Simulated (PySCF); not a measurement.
# C6H14O: NMR shifts

Aim: predict the NMR shifts of C6H14O (`CCOC(C)(C)C`).

Programs: PySCF 2.14.0, with density-fitted response routines of our own. Each step states its level of theory. These are calculated values for one molecule in the gas phase, unless marked as measured. Atoms are numbered from 0 throughout.

## Step 1: Starting geometry

21 atoms, charge 0, multiplicity 1; geometry from: GFN2-xTB.

Bonds of the start (Å): C0–C1 1.52, C1–O2 1.41, O2–C3 1.43, C3–C4 1.53, C3–C5 1.54, C3–C6 1.54, C0–H7 1.09, C0–H8 1.09, C0–H9 1.09, C1–H10 1.10, C1–H11 1.10, C4–H12 1.09, C4–H13 1.09, C4–H14 1.09, C5–H15 1.09, C5–H16 1.09, C5–H17 1.09, C6–H18 1.09, C6–H19 1.09, C6–H20 1.09.

## Step 2: NMR shieldings: PBE0/pcSseg-1

The job: settings as JSON, then the geometry in Å.

```
{"job": {"kind": "nmr", "xc": "PBE0", "basis": "pcSseg-1"}, "charge": 0, "multiplicity": 1}
C      2.903521    -0.186505     0.241393
C      1.491517    -0.530252    -0.211217
O      0.605388     0.338854     0.458273
C     -0.791116     0.212999     0.198706
C     -1.423692     1.295406     1.079580
C     -1.129034     0.486995    -1.273700
C     -1.329400    -1.165250     0.607316
H      2.987410    -0.311164     1.317078
H      3.621216    -0.836100    -0.252074
H      3.128752     0.847587    -0.002980
H      1.414136    -0.405784    -1.300751
H      1.271412    -1.579278     0.033499
H     -1.029818     2.268332     0.799861
H     -1.172883     1.112640     2.120497
H     -2.503731     1.299538     0.966261
H     -0.781669    -0.319127    -1.916260
H     -2.205989     0.573887    -1.389853
H     -0.664861     1.417033    -1.593890
H     -0.977529    -1.941979    -0.067776
H     -1.007112    -1.404724     1.617816
H     -2.415438    -1.156166     0.578115
```

With the program's defaults for keys left out, this is: GIAO PBE0/pcSseg-1 NMR shielding, non-relativistic, gas phase.

What will the session give for the following? 13C shifts against TMS (PBE0/pcSseg-1, means over atoms taken as alike); 1H shifts against TMS (PBE0/pcSseg-1, means over atoms taken as alike); 17O shifts against H2O (PBE0/pcSseg-1). Wanted: 13C shifts against TMS; 1H shifts against TMS; 17O shifts against H2O.

As calculated:

| quantity | value |
| --- | --- |
| 13C shifts against TMS (PBE0/pcSseg-1, means over atoms taken as alike) | 74.5, 60.5, 29.6, 18.6 ppm |
| 1H shifts against TMS (PBE0/pcSseg-1, means over atoms taken as alike) | 3.58, 1.25, 1.24 ppm |
| 17O shifts against H2O (PBE0/pcSseg-1) | 90.2 ppm |
| measured, and computed on the same scale | C1 δ 56.8, 60.5; C0 δ 16.4, 18.6 ppm |

What this shows: The most deshielded carbon is C3 (fully substituted sp3 carbon bonded to O), at 74.5 ppm: deshielded by the electronegative neighbour. The most deshielded hydrogen is H10, H11 (mean) (hydrogen on an sp3 CH2 bonded to O), at 3.58 ppm: its carbon carries O, which withdraws density. At PBE0/pcSseg-1: Shielding is most anisotropic at O2 (span 92 ppm, paramagnetic term -156 ppm). 2 measured 13C shifts can be compared: mean absolute error 3.0 ppm, mean signed error +3.0 ppm. Vibration, temperature and solvent are missing from the calculation, and it holds one conformer, so part of the miss against the measured shifts is not the functional's.

**Sources of the measured values.**

From Pretsch, Buehlmann, Badertscher, Structure Determination of Organic Compounds, 4th ed. (2009), for a solution: 13C shift of C1 against TMS 56.8 ppm; 13C shift of C0 against TMS 16.4 ppm.

Run time: the PBE0/pcSseg-1 NMR shielding run behind this (21 atoms in its input) took 27 s (wall time) on one thread (processor not recorded).
